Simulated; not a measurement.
# TiTeW3: one candidate of a structure search, part 3 of 3

The task: take a trial cell of TiTeW3 to zero force and stress.

DFT PBE, scalar-relativistic, plane waves, PAW. The steps go on from the part before.

## Step 4: Spin check on a coarse mesh

The input, input.yaml:

```yaml
crystal:
  lattice:
    - [4.6719740351, 0.0, 0.0]
    - [0.0, 4.6719740351, 0.0]
    - [0.0, 0.0, 4.6719740351]
  atoms:
    - { symbol: Ti, position: [0.5, 0.5, 0.5], spin: 1.0 }
    - { symbol: Te, position: [0.0, 0.0, 0.0] }
    - { symbol: W, position: [0.0, 0.5, 0.5] }
    - { symbol: W, position: [0.5, 0.0, 0.5] }
    - { symbol: W, position: [0.5, 0.5, 0.0] }
basis:
  ecutwfc: 420
kpoints:
  mp_grid: { grid: [4, 4, 4] }
hamiltonian:
  xc: pbe
scf:
  occupations: { method: gaussian, width: 0.1 }
  lower_state_search: "off"
output:
  forces: true
  stress: true
  eigenvalues: true
  populations: true
magnetization:
  spin_polarized: true
```

Started as:

```console
dft run input.yaml --threads 1 --pin off --max-ram 2560MiB --backend cpu --events-out ev --progress --plain --runs-dir out
```

Standard output, cut to the lines that bear on the results:

```text
[...]
SCF converged after 16 iterations
Magnetization: -0.0000 μB (35.0000 up, 35.0000 down)
Absolute magnetization: 0.0000 μB (∫|ρ↑−ρ↓|, with the PAW one-centre terms)
Spin contamination: 0.0000 ħ² per cell (⟨S²⟩ above its minimum at these occupations)
[...]
        0.000000      -0.016250       0.000000
       -0.000000       0.000000      -0.016250
  P = ⅓ Tr σ = -0.0162 GPa (-0.162 kbar)
--- Band table (eV; the first three rows and the last of 20) ---
[...]
--- Löwdin populations: 5 sites ---
  site symbol       q [e]    m [muB]
     0     Ti     12.1450     0.0000
     1     Te     15.7844     0.0000
     2      W     13.8636    -0.0000
     3      W     13.8636    -0.0000
     4      W     13.8636    -0.0000
  spilling = 0.006855 (of n_electrons = 70.000000)
```

Wall time 11 s (1 thread of Arm Neoverse V2, shared host); peak memory 0.42 GiB.

Per atom:

| atom | Löwdin electrons |
| --- | --- |
| Ti1 | 12.14 |
| Te2 | 15.78 |
| W3 | 13.86 |
| W4 | 13.86 |
| W5 | 13.86 |

The Löwdin counts miss 0.48 of the 70 electrons, which the atomic orbitals do not span, so they are no charges.

The same cell is solved with trial moments on Ti. The largest site moment that stays is 0.00 μB and the cell's total 0.00 μB. The workflow keeps spin only above 0.25 μB on a site, so the next run goes without spin.

## Step 5: Relaxation on the finer mesh

The end of the coarse run is made exact in the group found at a tolerance of 0.06 Å and reduced to its primitive cell.

The input, input.yaml:

```yaml
crystal:
  lattice:
    - [4.6719740351, 0.0, 0.0]
    - [0.0, 4.6719740351, 0.0]
    - [0.0, 0.0, 4.6719740351]
  atoms:
    - { symbol: Ti, position: [0.5, 0.5, 0.5] }
    - { symbol: Te, position: [0.0, 0.0, 0.0] }
    - { symbol: W, position: [0.0, 0.5, 0.5] }
    - { symbol: W, position: [0.5, 0.0, 0.5] }
    - { symbol: W, position: [0.5, 0.5, 0.0] }
basis:
  ecutwfc: 420
kpoints:
  mp_grid: { grid: [8, 8, 8] }
hamiltonian:
  xc: pbe
scf:
  occupations: { method: gaussian, width: 0.1 }
output:
  forces: true
  stress: true
  eigenvalues: true
relax:
  adjacent_minimum: "off"
  f_tol: 0.01
  max_steps: 80
  cell: { stress_tol: 0.05 }
```

Started as:

```console
dft run input.yaml --threads 1 --pin off --max-ram 2560MiB --backend cpu --events-out ev --progress --plain --runs-dir out
```

Standard output:

```text
Warning: RAYON_NUM_THREADS=1 ignored (pool sized by the plan → 1); use --threads N
[... 10 set-up lines as earlier in the session ...]
Crystal: 5 atoms, lattice volume = 101.977 Å³
Basis set: ecut = 420 eV, 1935 PW (Γ), exchange–correlation on 64×64×64 points (8 copies of the dense FFT grid, shifted against one another)
Bands: 42, of which v1, the nominal top of the filled ones, is band 35 counted from 1 (34 counted from 0)
[... 1 set-up line as earlier in the session ...]
Space group: Pm-3m (ITA 221), of the structure as read, at distance tolerance 4.7e-5 Å
k-points: 35 of 512
[... 10 set-up lines as earlier in the session ...]
SCF iter   1: F=—  HF=-40624.392634 eV  |F-HF|=—  |Δ(HF+E_count)|=         —  Δρ=1.12e-2  dr2=1.71e-1  ethr=1.77e-3  ⟨swp⟩=5.7  Hψ=5837  notcnv=0
preconditioner: auto → Kerker (q_TF=auto, 2.562 Å⁻¹)  [metal: Δε(μ)=0.028 eV  Ē_g=4.522 eV  σ=0.100 eV  W_gap=0.16  n_scr=26 (ndim 8)  ℏωp=19.5 eV  f_vac=0.000  D(μ)=6.56/eV (n_scr^D=80)]
SCF iter   2: F=—  HF=-40624.369670 eV  |F-HF|=—  |Δ(HF+E_count)|=   2.30e-2  Δρ=5.44e-3  dr2=3.11e-2  ethr=2.45e-4  ⟨swp⟩=1.1  Hψ=1756  notcnv=0  defer=7
SCF iter   3: F=—  HF=-40624.364644 eV  |F-HF|=—  |Δ(HF+E_count)|=   5.03e-3  Δρ=1.33e-3  dr2=1.89e-3  ethr=4.44e-5  ⟨swp⟩=2.3  Hψ=1974  notcnv=0  defer=7
SCF iter   4: F=—  HF=-40624.364650 eV  |F-HF|=—  |Δ(HF+E_count)|=   5.76e-6  Δρ=4.15e-4  dr2=1.94e-4  ethr=2.70e-6  ⟨swp⟩=2.0  Hψ=1816  notcnv=0  defer=7
SCF iter   5: F=—  HF=-40624.364679 eV  |F-HF|=—  |Δ(HF+E_count)|=   2.89e-5  Δρ=9.54e-5  dr2=1.08e-5  ethr=2.77e-7  ⟨swp⟩=2.0  Hψ=1840  notcnv=0  defer=7
SCF iter   6: F=—  HF=-40624.364592 eV  |F-HF|=—  |Δ(HF+E_count)|=   8.62e-5  Δρ=2.42e-5  dr2=9.20e-7  ethr=1.54e-8  ⟨swp⟩=2.0  Hψ=2207  notcnv=0  defer=7
SCF iter   7: F=—  HF=-40624.364592 eV  |F-HF|=—  |Δ(HF+E_count)|=   2.17e-7  Δρ=8.70e-6  dr2=1.19e-7  ethr=1.43e-10  ⟨swp⟩=10.2  Hψ=6241  notcnv=0
SCF iter   8: F=-40624.364592 eV  HF=-40624.364592 eV  |F-HF|=4.58e-10  |Δ(HF+E_count)|=   2.04e-8  Δρ=1.75e-6  dr2=2.53e-9  ethr=1.43e-10  ⟨swp⟩=4.1  Hψ=4445  notcnv=0
SCF 1 converged in 8 iterations: F = -40624.364592 eV  dr2 = 2.53e-9
relax step   1: F+E_penalty+E_count = -40624.36459224 eV  Δ(F+E_penalty+E_count) = +0.000e0 eV  max|allowed force component| = 1.729e-28 eV/Å  Δτ_max = 0.0000 Å  P = +0.935 GPa  Ω = 101.977 Å³  (8 SCF iters, dr2 threshold 1.00e-7 eV, accepted)
Crystal: 5 atoms, lattice volume = 102.995 Å³
Basis set: ecut = 420 eV, 2007 PW (Γ), exchange–correlation on 64×64×64 points (8 copies of the dense FFT grid, shifted against one another)
[... 2 set-up lines as earlier in the session ...]
iter 1 solved again at ethr=2.79e-5 eV; its pass at ethr=3.10e-3 eV (dr2=1.95e-2 eV) is discarded
SCF iter   1: F=—  HF=-40624.369120 eV  |F-HF|=—  |Δ(HF+E_count)|=         —  Δρ=2.63e-3  dr2=1.90e-2  ethr=2.79e-5  ⟨swp⟩=1.1  Hψ=5617  notcnv=0
preconditioner: auto → Kerker (q_TF=auto, 2.558 Å⁻¹)  [metal: Δε(μ)=0.024 eV  Ē_g=4.441 eV  σ=0.100 eV  W_gap=0.13  n_scr=26 (ndim 8)  ℏωp=19.4 eV  f_vac=0.000  D(μ)=6.93/eV (n_scr^D=80)]
SCF iter   2: F=—  HF=-40624.366939 eV  |F-HF|=—  |Δ(HF+E_count)|=   2.18e-3  Δρ=7.55e-4  dr2=2.64e-3  ethr=2.72e-5  ⟨swp⟩=2.0  Hψ=1742  notcnv=0
SCF iter   3: F=—  HF=-40624.366505 eV  |F-HF|=—  |Δ(HF+E_count)|=   4.34e-4  Δρ=3.46e-4  dr2=5.14e-4  ethr=3.77e-6  ⟨swp⟩=1.7  Hψ=1600  notcnv=0
SCF iter   4: F=—  HF=-40624.366388 eV  |F-HF|=—  |Δ(HF+E_count)|=   1.17e-4  Δρ=7.68e-5  dr2=8.93e-6  ethr=7.35e-7  ⟨swp⟩=2.0  Hψ=1913  notcnv=0
SCF iter   5: F=—  HF=-40624.366319 eV  |F-HF|=—  |Δ(HF+E_count)|=   6.96e-5  Δρ=1.87e-5  dr2=5.15e-7  ethr=1.28e-8  ⟨swp⟩=2.0  Hψ=1923  notcnv=0
SCF iter   6: F=-40624.366319 eV  HF=-40624.366319 eV  |F-HF|=5.09e-9  |Δ(HF+E_count)|=   1.69e-8  Δρ=4.70e-6  dr2=2.50e-8  ethr=7.14e-10  ⟨swp⟩=6.4  Hψ=5677  notcnv=0
SCF 2 converged in 6 iterations: F = -40624.366319 eV  dr2 = 2.50e-8
relax step   2: F+E_penalty+E_count = -40624.36631884 eV  Δ(F+E_penalty+E_count) = -1.727e-3 eV  max|allowed force component| = 1.620e-29 eV/Å  Δτ_max = 0.0000 Å  P = -0.296 GPa  Ω = 102.995 Å³  energy of the carried Pulay correction = -2.695e-4 eV  (6 SCF iters, dr2 threshold 5.00e-7 eV, accepted)
Crystal: 5 atoms, lattice volume = 102.748 Å³
iter 1 solved again at ethr=1.61e-6 eV; its pass at ethr=3.10e-3 eV (dr2=1.13e-3 eV) is discarded
SCF iter   1: F=—  HF=-40624.366853 eV  |F-HF|=—  |Δ(HF+E_count)|=         —  Δρ=6.36e-4  dr2=1.10e-3  ethr=1.61e-6  ⟨swp⟩=1.1  Hψ=5452  notcnv=0
preconditioner: auto → Kerker (q_TF=auto, 2.559 Å⁻¹)  [metal: Δε(μ)=0.027 eV  Ē_g=4.452 eV  σ=0.100 eV  W_gap=0.15  n_scr=26 (ndim 8)  ℏωp=19.4 eV  f_vac=0.000  D(μ)=6.92/eV (n_scr^D=80)]
SCF iter   2: F=—  HF=-40624.366729 eV  |F-HF|=—  |Δ(HF+E_count)|=   1.23e-4  Δρ=1.84e-4  dr2=1.54e-4  ethr=1.57e-6  ⟨swp⟩=2.0  Hψ=1739  notcnv=0
SCF iter   3: F=—  HF=-40624.366622 eV  |F-HF|=—  |Δ(HF+E_count)|=   1.07e-4  Δρ=8.17e-5  dr2=2.87e-5  ethr=2.21e-7  ⟨swp⟩=1.7  Hψ=1611  notcnv=0
SCF iter   4: F=—  HF=-40624.366615 eV  |F-HF|=—  |Δ(HF+E_count)|=   6.26e-6  Δρ=1.88e-5  dr2=5.33e-7  ethr=4.11e-8  ⟨swp⟩=2.0  Hψ=1912  notcnv=0
iter 5 did not close the SCF: its close was put off for the readings that it lacked (scf_convergence_deferred on its scf_iter line)
SCF iter   5: F=-40624.366615 eV  HF=-40624.366615 eV  |F-HF|=1.63e-8  |Δ(HF+E_count)|=   8.11e-8  Δρ=4.61e-6  dr2=3.21e-8  ethr=7.61e-10  ⟨swp⟩=2.0  Hψ=1922  notcnv=0
SCF iter   6: F=-40624.366615 eV  HF=-40624.366615 eV  |F-HF|=2.62e-10  |Δ(HF+E_count)|=   1.48e-9  Δρ=1.07e-6  dr2=1.30e-9  ethr=4.58e-11  ⟨swp⟩=2.7  Hψ=4538  notcnv=0
SCF 3 converged in 6 iterations: F = -40624.366615 eV  dr2 = 1.30e-9
relax step   3: F+E_penalty+E_count = -40624.36661537 eV  Δ(F+E_penalty+E_count) = -2.965e-4 eV  max|allowed force component| = 4.123e-29 eV/Å  Δτ_max = 0.0000 Å  P = -0.004 GPa  Ω = 102.748 Å³  energy of the carried Pulay correction = -2.045e-4 eV  (6 SCF iters, dr2 threshold 2.19e-7 eV, accepted)
[... 1 set-up line as earlier in the session ...]
iter 1 solved again at ethr=1.12e-8 eV; its pass at ethr=3.10e-3 eV (dr2=7.86e-6 eV) is discarded
SCF iter   1: F=—  HF=-40624.366869 eV  |F-HF|=—  |Δ(HF+E_count)|=         —  Δρ=7.54e-5  dr2=1.42e-7  ethr=1.12e-8  ⟨swp⟩=4.1  Hψ=10680  notcnv=0
preconditioner: auto → Kerker (q_TF=auto, 2.559 Å⁻¹)  [metal: Δε(μ)=0.026 eV  Ē_g=4.452 eV  σ=0.100 eV  W_gap=0.15  n_scr=26 (ndim 8)  ℏωp=19.4 eV  f_vac=0.000  D(μ)=6.92/eV (n_scr^D=80)]
SCF iter   2: F=—  HF=-40624.366808 eV  |F-HF|=—  |Δ(HF+E_count)|=   6.11e-5  Δρ=3.83e-5  dr2=3.84e-8  ethr=2.03e-10  ⟨swp⟩=2.0  Hψ=2576  notcnv=0
SCF iter   3: F=—  HF=-40624.366814 eV  |F-HF|=—  |Δ(HF+E_count)|=   5.42e-6  Δρ=2.07e-6  dr2=2.14e-9  ethr=5.48e-11  ⟨swp⟩=2.1  Hψ=1742  notcnv=0
SCF iter   4: F=—  HF=-40624.366814 eV  |F-HF|=—  |Δ(HF+E_count)|=   8.75e-9  Δρ=4.35e-7  dr2=1.07e-10  ethr=3.06e-12  ⟨swp⟩=2.0  Hψ=2013  notcnv=0
iter 5 did not close the SCF: its close was put off for the readings that it lacked (scf_convergence_deferred on its scf_iter line)
SCF iter   5: F=-40624.366814 eV  HF=-40624.366814 eV  |F-HF|=0.00e0  |Δ(HF+E_count)|=  9.46e-11  Δρ=1.27e-7  dr2=1.53e-11  ethr=1.00e-12  ⟨swp⟩=1.0  Hψ=1471  notcnv=0
iter 6 did not close the SCF: its close was put off for the readings that it lacked (scf_convergence_deferred on its scf_iter line)
SCF iter   6: F=-40624.366814 eV  HF=-40624.366814 eV  |F-HF|=0.00e0  |Δ(HF+E_count)|=    0.00e0  Δρ=3.68e-8  dr2=1.62e-12  ethr=1.00e-12  ⟨swp⟩=1.0  Hψ=1470  notcnv=0
iter 7 did not close the SCF: its close was put off for the readings that it lacked (scf_convergence_deferred on its scf_iter line)
SCF iter   7: F=-40624.366814 eV  HF=-40624.366814 eV  |F-HF|=2.18e-11  |Δ(HF+E_count)|=  7.28e-12  Δρ=7.33e-9  dr2=4.52e-14  ethr=1.00e-12  ⟨swp⟩=1.0  Hψ=1470  notcnv=0
iter 8 did not close the SCF: its close was put off for the readings that it lacked (scf_convergence_deferred on its scf_iter line)
SCF iter   8: F=-40624.366814 eV  HF=-40624.366814 eV  |F-HF|=2.91e-11  |Δ(HF+E_count)|=  7.28e-12  Δρ=1.27e-9  dr2=2.27e-15  ethr=1.00e-12  ⟨swp⟩=1.0  Hψ=1470  notcnv=0
SCF iter   9: F=-40624.366814 eV  HF=-40624.366814 eV  |F-HF|=7.28e-12  |Δ(HF+E_count)|=  2.91e-11  Δρ=2.43e-10  dr2=9.26e-17  ethr=1.00e-12  ⟨swp⟩=2.7  Hψ=3806  notcnv=0
SCF 4 converged in 9 iterations: F = -40624.366814 eV  dr2 = 9.26e-17
relax step   4: F+E_penalty+E_count = -40624.36681361 eV  Δ(F+E_penalty+E_count) = -1.982e-4 eV  max|allowed force component| = 1.332e-28 eV/Å  Δτ_max = 0.0000 Å  P = -0.004 GPa  Ω = 102.748 Å³  stress off target by 4.44e-3 GPa  SCF on the basis re-selected at this cell (its energy is not comparable with the rows above)  (9 SCF iters)
basis re-selected at this cell: Δ(F+E_penalty+E_count) = -1.982e-4 eV, ΔP = -0.001 GPa vs the last step (what re-selecting the basis moved, of the pressure what is left beyond the Pulay correction that the steps carried, after the strain that the cell walked since its last selection, with what the two solves' SCF thresholds leave and, on support functions, any second-order correction that the steps lacked; it is no measure of the basis error at this ecutwfc). This SCF's stress stands 4.44e-3 GPa from its target on what of the cell is left free (relax.cell.stress_tol is 5.00e-2 GPa) and its largest allowed force component is 1.33e-28 eV/Å (relax.f_tol is 1.00e-2 eV/Å): within both
SCF converged after 9 iterations
Free energy (F): -40624.366814 eV
Harris-Foulkes:  -40624.366814 eV  (|F-HF|=7.28e-12)
Internal energy: -40624.332204 eV  (E = F + TS)
E sigma→0 (E₀):  -40624.349509 eV
Entropy (-TS):   -0.034610 eV (-6.922 meV/atom)
Fermi energy:    15.530245 eV
--- Per-component energies (eV) ---
  E_band       = -816.862708
  E_kinetic    = 1803.907030
  E_local      = -4601.063080  (includes V_loc(G=0)·N_el)
  E_nonlocal   = -289.237413
  E_hartree    = 2068.393520
  E_xc         = -1016.660989
  E_vxc        = -934.922376  (∫ρ·V_xc dr)
  E_paw        = -31401.950640  (= ΣΔE_a)
  E_vpaw       = -932.333694  (= ΣTr[D̂ρ^β])
  E_aug_tail   = -0.000217  (compensation charges beyond the density's cutoff)
  E_ewald      = -7187.720415
  E_smearing   = -0.034610  (= −TS)
  E_closure    = 0.000000  (closes the sum)
  Σ components = -40624.366814   (vs F -40624.366814, Δ=0.00e0)
--- Forces (eV/Å), atoms counted from 1 ---
  atom   1  Ti     0.00000000    -0.00000000     0.00000000
  atom   2  Te     0.00000000     0.00000000    -0.00000000
  atom   3  W      0.00000000     0.00000000     0.00000000
  atom   4  W      0.00000000    -0.00000000     0.00000000
  atom   5  W      0.00000000     0.00000000     0.00000000
  max |Σ_I F_I| component: 3.44e-28 eV/Å
--- Stress (GPa, compression-positive) ---
       -0.004436      -0.000000       0.000000
       -0.000000      -0.004436      -0.000000
        0.000000      -0.000000      -0.004436
  P = ⅓ Tr σ = -0.0044 GPa (-0.044 kbar)
--- Band table (eV; the first three rows and the last of 35) ---
  k-point 0: bands = ["-58.5719", "-58.5555", "-58.5555", "-39.7432", "-23.0490", "-23.0490", "-23.0490", "-22.8246", "-22.8246", "-22.8246", "-22.7808", "-22.7808", "-22.7808", "-22.2709", "-22.2709", "-22.2709", "-22.2704", "-22.2704", "-15.9528", "-15.9528", "-15.9528", "3.2210", "10.6095", "11.4212", "11.4212", "11.4212", "12.2706", "12.2706", "12.4909", "12.4909", "12.4909", "13.1912", "13.1912", "14.5467", "15.5456", "15.5456", "15.5456", "17.8303", "18.0541", "18.0541", "18.0541", "19.0704"]
  k-point 1: bands = ["-58.5713", "-58.5560", "-58.5555", "-39.7449", "-23.0449", "-23.0449", "-23.0206", "-22.8258", "-22.8258", "-22.8251", "-22.7840", "-22.7840", "-22.7804", "-22.2708", "-22.2704", "-22.2704", "-22.2703", "-22.2700", "-16.0045", "-15.9539", "-15.9539", "3.2753", "10.4228", "11.4197", "11.4197", "11.4490", "11.8236", "12.3657", "12.5565", "12.5565", "12.8167", "13.2295", "13.5989", "14.8377", "15.4666", "15.7038", "15.7038", "17.5746", "17.5746", "17.6357", "18.0546", "18.5886"]
  k-point 2: bands = ["-58.5697", "-58.5574", "-58.5555", "-39.7489", "-23.0343", "-23.0343", "-22.9514", "-22.8297", "-22.8297", "-22.8264", "-22.7914", "-22.7914", "-22.7782", "-22.2708", "-22.2701", "-22.2692", "-22.2692", "-22.2692", "-16.1305", "-15.9565", "-15.9565", "3.4148", "9.7773", "11.3789", "11.3789", "11.5193", "11.9367", "12.5887", "12.8398", "12.8398", "13.0963", "13.3857", "14.2748", "15.2381", "15.2772", "15.8664", "15.8664", "16.9120", "16.9120", "17.0340", "18.0558", "18.2562"]
  k-point 34: bands = ["-58.5606", "-58.5606", "-58.5606", "-39.7772", "-22.9111", "-22.9111", "-22.9111", "-22.8277", "-22.7669", "-22.7669", "-22.7669", "-22.7346", "-22.7346", "-22.2710", "-22.2710", "-22.2710", "-22.2697", "-22.2697", "-16.3299", "-16.3299", "-16.3299", "3.8203", "11.2947", "11.2947", "11.2947", "11.7716", "11.7716", "11.7716", "14.5449", "14.5449", "14.5449", "15.1173", "15.7324", "15.7324", "15.7324", "15.9247", "16.2670", "16.2670", "16.7909", "16.7909", "16.7909", "17.4912"]
--- Relaxed structure (3 steps of the walk, 3 accepted, 1 SCFs on fresh bases) ---
  F+E_penalty+E_count = -40624.36681361 eV   max|allowed force component| = 1.332e-28 eV/Å   (the final SCF, on the basis selected at the relaxed cell)
  cell:  # Å, volume = 102.7479 Å³
    - [4.683720302726302, 2.8888949165808538e-34, 2.246918268451775e-34]
    - [2.8888949165808538e-34, 4.683720302726302, -1.2839532962581572e-34]
    - [2.246918268451775e-34, -1.2839532962581572e-34, 4.683720302726302]
  atoms:
    - { symbol: Ti, position: [0.49999999999999994, 0.49999999999999994, 0.49999999999999994] }
    - { symbol: Te, position: [3.710074022046324e-35, -1.9237420855302315e-35, 1.923742085525858e-35] }
    - { symbol: W, position: [-1.4428065641449558e-35, 0.49999999999999994, 0.49999999999999994] }
    - { symbol: W, position: [0.49999999999999994, 1.167986266220653e-35, 0.49999999999999994] }
    - { symbol: W, position: [0.49999999999999994, 0.49999999999999994, -1.1679862662131547e-35] }
```

Run time: 36 s. Hardware: 1 thread of Arm Neoverse V2, shared host; peak memory 0.45 GiB.

The steps of the relaxation:

| step | E - E(step 1) (eV/cell) | largest force component (eV/Å) | pressure (GPa) | volume (Å³) |
| --- | --- | --- | --- | --- |
| 1 | 0.0000 | 0.0000 | 0.94 | 101.98 |
| 2 | -0.0017 | 0.0000 | -0.30 | 102.99 |
| 3 | -0.0020 | 0.0000 | 0.00 | 102.75 |
| 4 | -0.0022 | 0.0000 | 0.00 | 102.75 |

Step 1 is the start. Step 4 repeats the geometry before it on a plane-wave basis chosen anew for that cell, so its energy need not be comparable with the rows above.

|  | before | after | change |
| --- | --- | --- | --- |
| a (Å) | 4.672 | 4.684 | +0.3 % |
| b (Å) | 4.672 | 4.684 | +0.3 % |
| c (Å) | 4.672 | 4.684 | +0.3 % |
| volume (Å³/atom) | 20.40 | 20.55 | +0.8 % |
| shortest distance (Å) | 2.336 | 2.342 | +0.3 % |
| space group (0.01 Å) | Pm-3m | Pm-3m | same |

The run keeps the 48 symmetry operations of the start, so it could not have lowered the symmetry.

## Step 6: Outcome

This closing draws on all 3 parts. Changes of volume or cell count from the first structure of part 1.

| quantity | value |
| --- | --- |
| symmetry at the end (tolerance 0.05 Å) | space group Pm-3m (No. 221) |
| conventional cell | a = 4.684 Å, b = 4.684 Å, c = 4.684 Å, α = 90.00°, β = 90.00°, γ = 90.00° |
| volume | 20.55 Å³/atom |
| energy over the elements | +1.95 eV/atom |
| gap on the mesh | none (metal) |

In words: The space group Pm-3m (No. 221) is kept, and the volume per atom shrinks by 20.9 % from the first guess. The formation energy is positive, so the separate elements lie lower. No finished test with a distortion of lower symmetry is shown, so the end may be a saddle point. The runs treat Te, W without spin-orbit coupling. Other magnetic orders were not searched.
